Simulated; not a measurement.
# NiS (P6_3/mmc): equation of state, part 4 of 4

Aim: the bulk modulus of NiS (P6_3/mmc) from energies at several volumes around the relaxed one, with shape and atoms relaxed at each.

DFT PBE+U (U_eff = 6.2 eV on Ni 3d), scalar-relativistic, plane waves, PAW. Earlier steps stand in the parts before.

**5. Volume × 1.040**

The input, input.yaml:

```yaml
crystal:
  lattice:
    - [3.5848748347, -0.0005388856, 4.125e-07]
    - [-1.792904106, 3.1054010047, 0.0]
    - [6.629e-07, 3.827e-07, 5.6993450045]
  atoms:
    - { symbol: Ni, position: [0.0, 0.0, 0.0], spin: 1.63 }
    - { symbol: Ni, position: [0.0, 0.0, 0.5], spin: -1.63 }
    - { symbol: S, position: [0.3333187126, 0.6666593563, 0.2499997842] }
    - { symbol: S, position: [0.6666812874, 0.3333406437, 0.7500002158] }
basis:
  ecutwfc: 300
  ecutrho_ratio: 4
kpoints:
  mp_grid: { grid: [4, 4, 4] }
hamiltonian:
  xc: pbe
  hubbard:
    sites:
      - { species: Ni, l: d, u_eff: 6.2, starting_ns: start.occupation_matrices }
    ns_hold: { iters: 6 }
scf:
  occupations: { method: gaussian, width: 0.05 }
  lower_state_search: "off"
output:
  forces: true
  stress: true
  eigenvalues: true
  populations: true
magnetization:
  spin_polarized: true
relax:
  f_tol: 0.01
  max_steps: 40
  cell: { stress_tol: 0.1, fix: [volume] }
```

The open shells start from the occupation matrices of the run at the neighbouring geometry (file start.occupation_matrices).

Launch:

```bash
$ dft run input.yaml --threads 1 --pin off --max-ram 2560MiB --backend cpu --events-out ev --progress --plain --runs-dir out
```

The log of the run:

```text
Warning: basis.ecutwfc = 300 eV is below the records' recommended 420 eV, and the density's cutoff is lower with it unless basis.ecutrho_ratio is high enough to keep the records' density cutoff: compare with a run at a higher cutoff
Warning: basis.ecutrho_ratio = 4 (ecutrho = 1200 eV) is below the records' recommended 1680 eV
Warning: RAYON_NUM_THREADS=1 ignored (pool sized by the plan → 1); use --threads N
Ni: projections on atomic orbitals take those of the free atom [Ne] 3s2 3p6 3d8 4s2, of charge +0.00 (hamiltonian.pseudopotentials.projection_atoms); the dataset's partial waves leave at most 1.6e-6 of an orbital's norm unspanned inside its sphere
S: projections on atomic orbitals take those of the free atom [Ne] 3s2 3p4, of charge +0.00 (hamiltonian.pseudopotentials.projection_atoms); the dataset's partial waves leave at most 1.6e-7 of an orbital's norm unspanned inside its sphere
hamiltonian.hubbard.sites[].starting_ns: atoms 0, 1 take their starting occupation matrices from start.occupation_matrices, whose run converged (SHA-256 )
Engine: dft, aarch64-unknown-linux-gnu
Pseudopotentials: kind: paw
Pseudopotential: Ni, paw, valence charge 18, recommended cutoff 420 eV (normal), Ni.paw
Pseudopotential: S, paw, valence charge 6, recommended cutoff 420 eV (normal), S.paw
Functional definition: PBE
  parameter kappa = 0.804
  parameter beta = 0.06672455060314922
  exchange = pbe_x(kappa = kappa, mu = beta*pi^2/3)
  correlation = pbe_c(beta = beta)
Crystal: 4 atoms, lattice volume = 63.442 Å³
Basis set: ecut = 300 eV, 725 PW (Γ), exchange–correlation on 48×48×72 points (8 copies of the dense FFT grid, shifted against one another)
Bands: 31, of which v1, the nominal top of the filled ones, is band 24 counted from 1 (23 counted from 0)
Symmetry: 4 space group operations
Space group: C2/m (ITA 12), of the structure as read, at distance tolerance 4.0e-5 Å
Magnetic group: BNS 63.463 (UNI 561), of the structure as read, at distance tolerance 4.0e-5 Å
k-points: 24 of 64
Non-local potential: Ni, projectors of the file, l = 0: 3, l = 1: 2, l = 2: 3, l = 3: 1
Non-local potential: S, projectors of the file, l = 0: 2, l = 1: 2, l = 2: 2
PAW form: soft (Blöchl's): semilocal exchange-correlation on the pseudo side does not see the compensation charge
PAW one-centre angular grid: Ni, 590 points (default); XC on 64 Gauss nodes
PAW one-centre angular grid: S, 110 points (default); XC on 64 Gauss nodes
Initial density: superposition of atomic densities (chi_scale 0.1, normalization cell)
Starting moments: Σ|m| = 3.26 μB on 2 of 4 sites
Starting magnetic order: altermagnet, d-wave, planar spin-momentum locking; spin-degenerate planes through Γ normal to [0 0 1], [2 1 0] of the run's lattice
Initial wavefunctions: pseudopotential atomic-orbital guess
Functional: x = pbe(κ = 0.804, μ = 0.2195149727645171), c = pbe(β = 0.06672455060314922)
SCF iter   1: F=—  HF=-13479.491695 eV  |F-HF|=—  |Δ(HF+E_count)|=         —  Δρ=5.40e-2 (↑5.40e-2 ↓5.40e-2)  dr2=2.25e0  dr2_m=5.06e-1  M=0.000 μB ∫|m|=2.834 μB  β_m=0.30  ethr=3.10e-3  ⟨swp⟩=4.4  Hψ=5438  notcnv=0  defer=2
preconditioner: auto → Resta (q_TF=auto, 2.604 Å⁻¹)  ε∞=7.4  [insulator: Δε(μ)=0.548 eV  Ē_g=10.427 eV  σ=0.050 eV  W_gap=1.00  n_scr=22 (ndim 8)  ℏωp=26.4 eV  f_vac=0.000  D(μ)=0.00/eV (n_scr^D=0)  ε∞_Penn≈7.4]
spin=Collinear: Resta preconditioning applied to the charge; magnetization (m = ρ↑ − ρ↓) channel mixes plain (no charge-response kernel on spin).
SCF iter   2: F=—  HF=-13479.742806 eV  |F-HF|=—  |Δ(HF+E_count)|=   2.51e-1  Δρ=3.53e-2 (↑3.53e-2 ↓3.53e-2)  dr2=4.10e-1  dr2_m=3.59e-1  M=0.000 μB ∫|m|=3.155 μB  β_m=1.00  ethr=3.10e-3  ⟨swp⟩=2.5  Hψ=2626  notcnv=0  defer=124
SCF iter   3: F=—  HF=-13479.818218 eV  |F-HF|=—  |Δ(HF+E_count)|=   7.54e-2  Δρ=1.83e-2 (↑1.83e-2 ↓1.83e-2)  dr2=2.35e-1  dr2_m=3.69e-3  M=0.000 μB ∫|m|=3.239 μB  β_m=1.00  ethr=8.53e-4  ⟨swp⟩=3.0  Hψ=2728  notcnv=0  defer=124
SCF iter   4: F=—  HF=-13480.001399 eV  |F-HF|=—  |Δ(HF+E_count)|=   1.83e-1  Δρ=7.47e-3 (↑7.47e-3 ↓7.46e-3)  dr2=7.76e-2  dr2_m=2.13e-3  M=0.000 μB ∫|m|=3.201 μB  β_m=0.30  ethr=4.89e-4  ⟨swp⟩=2.0  Hψ=2684  notcnv=0  defer=124
SCF iter   5: F=—  HF=-13480.079461 eV  |F-HF|=—  |Δ(HF+E_count)|=   7.81e-2  Δρ=3.14e-3 (↑3.14e-3 ↓3.14e-3)  dr2=5.82e-3  dr2_m=2.86e-3  M=0.000 μB ∫|m|=3.277 μB  β_m=1.00  ethr=1.62e-4  ⟨swp⟩=2.1  Hψ=2192  notcnv=0  defer=124
SCF iter   6: F=—  HF=-13480.126570 eV  |F-HF|=—  |Δ(HF+E_count)|=   4.71e-2  Δρ=2.00e-3 (↑1.99e-3 ↓2.00e-3)  dr2=6.15e-3  dr2_m=6.90e-4  M=0.000 μB ∫|m|=3.302 μB  β_m=1.00  ethr=1.21e-5  ⟨swp⟩=2.0  Hψ=2302  notcnv=0  defer=124
SCF iter   7: F=—  HF=-13480.154122 eV  |F-HF|=—  |Δ(HF+E_count)|=   2.76e-2  Δρ=8.50e-4 (↑8.50e-4 ↓8.49e-4)  dr2=1.79e-3  dr2_m=1.15e-6  M=0.000 μB ∫|m|=3.302 μB  β_m=1.00  ethr=1.21e-5  ⟨swp⟩=2.0  Hψ=1756  notcnv=0  defer=124
Mixer restart at iter 7: flushing history
SCF iter   8: F=—  HF=-13480.171549 eV  |F-HF|=—  |Δ(HF+E_count)|=         —  Δρ=5.07e-4 (↑5.07e-4 ↓5.07e-4)  dr2=2.28e-4  dr2_m=6.97e-5  M=0.000 μB ∫|m|=3.294 μB  β_m=0.30  ethr=3.73e-6  ⟨swp⟩=2.0  Hψ=2724  notcnv=0  defer=124
Mixer restart at iter 8: flushing history
spin-set hold released at iteration 8 (site moments contracting): the magnetisation degrees of freedom join the quasi-Newton model from the next iteration; the mixer history was flushed
[... 9 lines left out ...]
SCF 1 converged in 16 iterations: F = -13480.188882 eV  dr2 = 1.20e-9
relax step   1: F+E_penalty+E_count = -13480.18888216 eV  Δ(F+E_penalty+E_count) = +0.000e0 eV  max|allowed force component| = 3.818e-4 eV/Å  Δτ_max = 0.0000 Å  P = -3.379 GPa  Ω = 63.442 Å³  fix = [volume]  reactions: volume -3.379 GPa  (16 SCF iters, dr2 threshold 1.00e-7 eV, accepted)
Initial density: handed on by an earlier stage of this run
Starting moments: Σ|m| = 3.26 μB on 2 of 4 sites; this step starts from the density that it was given
Initial wavefunctions: pseudopotential atomic-orbital guess (no wavefunctions were taken with the density)
[... 2 lines left out ...]
eigensolver tolerance schedule: the retry pair's looser diagonalisation over-reported the residual by 16157.71 of it (diagonalisation noise at 0.24 of the residual, at the tolerance the schedule requests for it); recorded, not acted on — ethr = c·dr2/N_el stays at c = 1.0e-1
preconditioner: auto → Resta (q_TF=auto, 2.604 Å⁻¹)  ε∞=7.3  [insulator: Δε(μ)=1.400 eV  Ē_g=10.508 eV  σ=0.050 eV  W_gap=1.00  n_scr=22 (ndim 8)  ℏωp=26.4 eV  f_vac=0.007  D(μ)=0.00/eV (n_scr^D=0)  ε∞_Penn≈7.3]
spin=Collinear: Resta preconditioning applied to the charge; magnetization (m = ρ↑ − ρ↓) channel mixes plain (no charge-response kernel on spin).
[... 2 lines left out ...]
SCF iter   4: F=—  HF=-13480.188882 eV  |F-HF|=—  |Δ(HF+E_count)|=    0.00e0  Δρ=1.26e-7 (↑1.18e-7 ↓1.26e-7)  dr2=2.81e-11  dr2_m=1.23e-12  M=0.000 μB ∫|m|=3.316 μB  β_m=0.54  ethr=1.00e-12  ⟨swp⟩=2.1  Hψ=1774  notcnv=0
SCF iter   5: F=—  HF=-13480.188882 eV  |F-HF|=—  |Δ(HF+E_count)|=  1.82e-12  Δρ=6.84e-8 (↑5.05e-8 ↓6.84e-8)  dr2=4.52e-12  dr2_m=7.10e-13  M=0.000 μB ∫|m|=3.316 μB  β_m=0.74  ethr=1.00e-12  ⟨swp⟩=1.0  Hψ=1488  notcnv=0
SCF iter   6: F=—  HF=-13480.188882 eV  |F-HF|=—  |Δ(HF+E_count)|=  3.64e-12  Δρ=1.03e-7 (↑1.03e-7 ↓5.50e-8)  dr2=9.51e-12  dr2_m=6.49e-13  M=0.000 μB ∫|m|=3.316 μB  β_m=0.58  ethr=1.00e-12  ⟨swp⟩=1.0  Hψ=1488  notcnv=0
SCF iter   7: F=—  HF=-13480.188882 eV  |F-HF|=—  |Δ(HF+E_count)|=  1.82e-12  Δρ=1.70e-8 (↑1.69e-8 ↓1.70e-8)  dr2=4.69e-13  dr2_m=3.54e-14  M=0.000 μB ∫|m|=3.316 μB  β_m=0.58  ethr=1.00e-12  ⟨swp⟩=2.0  Hψ=3443  notcnv=0
Mixer restart at iter 7: flushing history
SCF iter   8: F=—  HF=-13480.188882 eV  |F-HF|=—  |Δ(HF+E_count)|=         —  Δρ=1.29e-8 (↑6.78e-9 ↓1.29e-8)  dr2=2.07e-13  dr2_m=1.05e-14  M=0.000 μB ∫|m|=3.316 μB  β_m=0.58  ethr=1.00e-12  ⟨swp⟩=1.0  Hψ=1488  notcnv=0
SCF iter   9: F=—  HF=-13480.188882 eV  |F-HF|=—  |Δ(HF+E_count)|=   1.15e-9  Δρ=4.81e-7 (↑4.81e-7 ↓4.81e-7)  dr2=5.88e-11  dr2_m=6.74e-11  M=0.000 μB ∫|m|=3.316 μB  β_m=0.79  ethr=1.00e-12  ⟨swp⟩=3.0  Hψ=3090  notcnv=0
SCF iter  10: F=—  HF=-13480.188882 eV  |F-HF|=—  |Δ(HF+E_count)|=  9.75e-10  Δρ=6.44e-7 (↑6.44e-7 ↓6.43e-7)  dr2=9.82e-11  dr2_m=1.20e-10  M=0.000 μB ∫|m|=3.316 μB  β_m=0.90  ethr=1.00e-12  ⟨swp⟩=3.0  Hψ=3979  notcnv=0
SCF iter  11: F=—  HF=-13480.188882 eV  |F-HF|=—  |Δ(HF+E_count)|=   1.42e-9  Δρ=8.91e-7 (↑7.85e-7 ↓8.91e-7)  dr2=8.89e-10  dr2_m=6.55e-11  M=0.000 μB ∫|m|=3.316 μB  β_m=0.74  ethr=1.00e-12  ⟨swp⟩=4.0  Hψ=4867  notcnv=0
SCF iter  12: F=-13480.188882 eV  HF=-13480.188882 eV  |F-HF|=3.64e-12  |Δ(HF+E_count)|=  7.28e-11  Δρ=1.68e-7 (↑1.39e-7 ↓1.68e-7)  dr2=2.39e-11  dr2_m=5.30e-12  M=0.000 μB ∫|m|=3.316 μB  ethr=1.00e-12  ⟨swp⟩=2.0  Hψ=5253  notcnv=0
SCF 2 converged in 12 iterations: F = -13480.188882 eV  dr2 = 2.39e-11
relax step   2: F+E_penalty+E_count = -13480.18888216 eV  Δ(F+E_penalty+E_count) = -2.834e-9 eV  max|allowed force component| = 3.898e-4 eV/Å  Δτ_max = 0.0000 Å  P = -3.379 GPa  Ω = 63.442 Å³  fix = [volume]  reactions: volume -3.379 GPa  stress off target by 2.84e-2 GPa on what of the cell is left free  SCF on the basis re-selected at this cell (its energy is not comparable with the rows above)  (12 SCF iters)
basis re-selected at this cell: Δ(F+E_penalty+E_count) = -2.834e-9 eV, ΔP = -0.000 GPa vs the last step (what re-selecting the basis moved, of the pressure what is left beyond the Pulay correction that the steps carried, after the strain that the cell walked since its last selection, with what the two solves' SCF thresholds leave and, on support functions, any second-order correction that the steps lacked; it is no measure of the basis error at this ecutwfc). This SCF's stress stands 2.84e-2 GPa from its target on what of the cell is left free (relax.cell.stress_tol is 1.00e-1 GPa) and its largest allowed force component is 3.90e-4 eV/Å (relax.f_tol is 1.00e-2 eV/Å): within both
SCF converged after 12 iterations
Magnetization: 0.0000 μB (24.0000 up, 24.0000 down)
Absolute magnetization: 3.3145 μB (∫|ρ↑−ρ↓|, with the PAW one-centre terms)
Spin contamination: 1.8231 ħ² per cell (⟨S²⟩ above its minimum at these occupations)
Per-site moments (μB) at R_I (Å): [(1.5009142464191614, 1.036465123368729), (-1.5009146090577752, 1.0364659574519595), (3.737017874084644e-8, 1.0364651233687292), (3.737017877706176e-8, 1.036465123368729)]
Free energy (F): -13480.188882 eV
Harris-Foulkes:  -13480.188882 eV  (|F-HF|=3.64e-12)
Internal energy: -13480.188882 eV  (E = F + TS)
E sigma→0 (E₀):  -13480.188882 eV
Fermi energy:    10.509270 eV
--- Per-component energies (eV) ---
  E_band       = -883.521360
  E_kinetic    = 766.654849
  E_local      = -9391.582922  (includes V_loc(G=0)·N_el)
  E_nonlocal   = 1355.100314
  E_hartree    = 3958.584945
  E_xc         = -358.317714
  E_vxc        = -386.170565  (∫ρ·V_xc dr)
  E_hubbard    = 2.626429  (on-site DFT+U / exact-exchange correction)
  E_vhub       = -47.170524  (the Hubbard potential's part of the band-sum identity)
  E_paw        = -4479.853181  (= ΣΔE_a)
  E_vpaw       = -1097.510886  (= ΣTr[D̂ρ^β])
  E_aug_tail   = -0.012039  (compensation charges beyond the density's cutoff)
  E_ewald      = -5333.389562
  E_smearing   = -0.000000  (= −TS)
  E_closure    = -0.000000  (closes the sum)
  Σ components = -13480.188882   (vs F -13480.188882, Δ=0.00e0)
--- Specified on-site occupations, and those of the state reported ---
  electrons in the specified blocks: 16.9321 specified, 16.9108 found
  site 0 (l=d) ↓: largest change of an orbital's occupation 0.0071; electrons 3.4955 specified, 3.4827 found; spectral distance 0.0100
  site 1 (l=d) ↑: largest change of an orbital's occupation 0.0071; electrons 3.4955 specified, 3.4827 found; spectral distance 0.0100
  site 1 (l=d) ↓: largest change of an orbital's occupation 0.0006; electrons 4.9706 specified, 4.9727 found; spectral distance 0.0010
  site 0 (l=d) ↑: largest change of an orbital's occupation 0.0006; electrons 4.9706 specified, 4.9727 found; spectral distance 0.0010
--- Forces (eV/Å), atoms counted from 1 ---
  atom   1  Ni     0.00000000     0.00000000    -0.00000000
  atom   2  Ni    -0.00000000     0.00000000     0.00000000
  atom   3  S      0.00038976     0.00022503     0.00001148
  atom   4  S     -0.00038976    -0.00022503    -0.00001148
  max |Σ_I F_I| component: 1.69e-21 eV/Å
--- Stress (GPa, compression-positive) ---
       -3.388583       0.008178      -0.000003
        0.008178      -3.398026      -0.000002
       -0.000003      -0.000002      -3.350693
  P = ⅓ Tr σ = -3.3791 GPa (-33.791 kbar)
--- Band table (eV; the first three rows and the last of 48) ---
  k-point 0 ↑: bands = ["-94.9456", "-93.0477", "-55.3041", "-55.2750", "-55.2742", "-53.4481", "-53.4272", "-53.4269", "-3.8971", "-2.1809", "2.9723", "2.9732", "3.1394", "3.9525", "4.1762", "4.1766", "5.0615", "5.0620", "6.3588", "8.5564", "8.5567", "9.3074", "9.3092", "9.6842", "11.9673", "11.9681", "13.2593", "14.1651", "17.2489", "17.2536", "19.8387"]
  k-point 1 ↑: bands = ["-94.9455", "-93.0476", "-55.3063", "-55.2791", "-55.2784", "-53.4502", "-53.4309", "-53.4306", "-3.7083", "-2.5276", "2.9726", "2.9735", "3.4705", "4.1157", "4.1869", "4.1873", "5.0315", "5.0320", "6.3957", "8.3338", "8.3339", "8.6162", "9.5903", "9.5919", "11.9420", "11.9429", "14.1687", "14.4818", "17.2887", "17.2932", "18.7476"]
  k-point 2 ↑: bands = ["-94.9454", "-93.0475", "-55.3016", "-55.2784", "-55.2776", "-53.4462", "-53.4301", "-53.4298", "-3.1884", "-3.1865", "2.9818", "2.9827", "3.7292", "4.2049", "4.2052", "4.4118", "5.0122", "5.0127", "6.9724", "7.1535", "8.1854", "8.1855", "9.8086", "9.8103", "11.9185", "11.9195", "14.8611", "14.9838", "17.6839", "17.6882", "17.6919"]
  k-point 23 ↓: bands = ["-94.9454", "-93.0474", "-55.3061", "-55.2844", "-55.2780", "-53.4500", "-53.4362", "-53.4300", "-2.3522", "-2.0985", "3.0253", "3.3954", "3.4408", "3.7459", "4.0874", "4.4199", "4.7951", "5.2355", "5.3153", "5.8689", "7.6485", "7.7110", "8.7214", "8.9300", "11.4319", "11.9157", "13.4527", "13.6205", "16.5637", "16.5967", "19.4690"]
Occupation matrices written to <dir>
--- Relaxed structure (1 steps of the walk, 1 accepted, 1 SCFs on fresh bases) ---
  F+E_penalty+E_count = -13480.18888216 eV   max|allowed force component| = 3.898e-4 eV/Å   (the final SCF, on the basis selected at the relaxed cell)
  cell:  # Å, volume = 63.4423 Å³
    - [3.5848748347192956, -0.0005388856111364018, 4.124965273464423e-7]
    - [-1.7929041060192987, 3.105401004688858, 6.94530711530421e-12]
    - [6.628944805073201e-7, 3.8270956004175344e-7, 5.6993450045]
  atoms:
    - { symbol: Ni, position: [0.0, 0.0, 0.0] }
    - { symbol: Ni, position: [0.0, 0.0, 0.5000000000000001] }
    - { symbol: S, position: [0.3333187126, 0.6666593563, 0.24999978420000002] }
    - { symbol: S, position: [0.6666812874, 0.3333406437, 0.7500002158000002] }
--- Löwdin populations: 4 sites ---
  site symbol       q [e]    m [muB]
     0     Ni     17.0766     1.4627
     1     Ni     17.0766    -1.4627
     2      S      6.7782     0.0000
     3      S      6.7782     0.0000
  spilling = 0.006048 (of n_electrons = 48.000000)
```

It took 14 s on 1 thread of Arm Neoverse V1, shared host; peak memory 0.37 GiB.

The steps of the relaxation:

| step | energy from step 1 (meV/atom) | largest force component (eV/Å) | pressure (GPa) | volume (Å³/atom) |
| --- | --- | --- | --- | --- |
| 1 | 0.0 | 0.000 | -3.38 | 15.861 |
| 2 | 0.0 | 0.000 | -3.38 | 15.861 |

Step 1 is the start. Step 2 repeats the geometry before it on a plane-wave basis chosen anew for the final cell, which leaves the energy as it was.

Result: volume 15.861 Å³/atom, pressure -3.38 GPa, gap on the mesh 1.40 eV, moments in the atoms' spheres Ni 1.50, -1.50 μB.

**6. Energy and pressure against volume**

Energies have the smearing extrapolated to zero and count from the lowest point.

| volume (Å³/atom) | energy (meV/atom) | pressure (GPa) | gap (eV) | moment of atom 1 (μB) |
| --- | --- | --- | --- | --- |
| 14.641 | 10.33 | 4.23 | 1.31 | 1.44 |
| 14.946 | 0.00 | 1.96 | 1.34 | 1.45 |
| 15.251 | 2.21 | -0.02 | 1.36 | 1.47 |
| 15.556 | 3.96 | -1.84 | 1.38 | 1.49 |
| 15.861 | 7.26 | -3.38 | 1.40 | 1.50 |

volume (Å³/atom), energy (meV/atom) and a bar:
```
    14.64       10.3 ##############################
    14.95        0.0 
    15.25        2.2 ######
    15.56        4.0 ###########
    15.86        7.3 #####################
```

**7. What came out**

The summary covers parts 1 to 4.

| quantity | value |
| --- | --- |
| fit | poor, no modulus quoted |

**Reading.** These are values at 0 K without zero-point motion. With a Hubbard U or exact exchange the result depends on the state in which the open shell ends, and a lower one can't be excluded.

These runs use a low cutoff (300 eV) and a coarse mesh on purpose, to show what cheap settings give: their numbers aren't properties of the material.
